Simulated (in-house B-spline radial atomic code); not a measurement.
# Sb: convergence of RPA and G0W0 with the partial waves of the empty states

Aim: find how fast the RPA correlation energy and the G0W0 level of Sb converge with the highest angular momentum of the empty states (PBE start).

Program: an in-house B-spline radial atomic code, version 1. Level of theory: RPA, second order, AC-SOSEX and G0W0 (contour deformation) on a scalar-relativistic mean field, all electrons; no spin-orbit coupling, Breit or QED terms, no two-electron picture change. These are calculated values, not measurements, unless marked.

## 1. The atom as given

| Property | Result |
| --- | --- |
| element | antimony (Z = 51) |
| charge | 0 |
| electrons | 51 |
| configuration | [Kr] 4d10 5s2 5p3 |
| Hamiltonian | scalar-relativistic (spin-free one-electron X2C), finite nucleus |
| values of lmax | 4, 5, 6, 7, 8, 9, 10, 11 |

The outer shells:

Sb
```
[Kr] core
4d [↑↓][↑↓][↑↓][↑↓][↑↓]
5s [↑↓]
5p [↑ ][↑ ][↑ ]
```

## 2. The run with lmax = 4

Input settings:

```ini
Z = 51
electrons = 51.0
configuration = [Kr] 4d10 5s2 5p3
hamiltonian = x2c
method = pbe,pbe
lmax = 4
rms_radius = 4.6802
spin_polarised = True
box_radius = 40.0
intervals = 72
```

Run with:

```console
$ python run_gw.py task.json out
```

One command runs all members of the session, one after another, from task.json.

Further steps of the session: The run with lmax = 5; The run with lmax = 6; The run with lmax = 7; The run with lmax = 8; The run with lmax = 9; The run with lmax = 10; The run with lmax = 11.

Before running it: what results should come out? Wanted: highest level, mean field; highest level, G0W0; RPA correlation energy; RPA+SOSEX.

The runs gave:

| quantity | value |
| --- | --- |
| highest level, mean field (range over the runs) | -5.468 eV |
| highest level, G0W0 (range over the runs) | -8.895 to -8.879 eV |
| RPA correlation energy | -4.011 to -3.954 hartree |
| RPA+SOSEX | -2.8434 to -2.7906 hartree |
| measured ionisation energy (5p shell) | 8.6084 eV (NIST Atomic Spectra Database, ionization energies) |
| G0W0 removal energy less that value | +0.270 to +0.287 eV |

In words: At lmax = 4 the plain sum holds 84.8 % of the last extrapolated value, at lmax = 11 it holds 99.2 %. With the tail added, the runs differ from the last by up to 1.5 %, and from lmax = 8 on all values lie within 0.5 % of the last; the plain sum reaches 99 % at lmax = 11. The extrapolated value still moves by 2.5 millihartree in the last step, so it is not yet converged and the tail overshoots at low cuts. The G0W0 level varies by 0.016 eV over the range. The time rises from 5.7 s to 12 s. At the highest cut G0W0 misses the measured ionisation energy, 8.6084 eV, by +0.270 eV (+3.1 %). Spin-orbit coupling is left out; in a half-filled shell it acts at second order, but the ion left behind splits at first order.

**Sources of the measured values.**

NIST Atomic Spectra Database, ionization energies reports: ionisation energy of Sb 8.60839 eV.

Cost: 8 timed runs behind this took 5.7 to 12 s of wall time each (median 8.8 s), on one thread (processor not recorded).
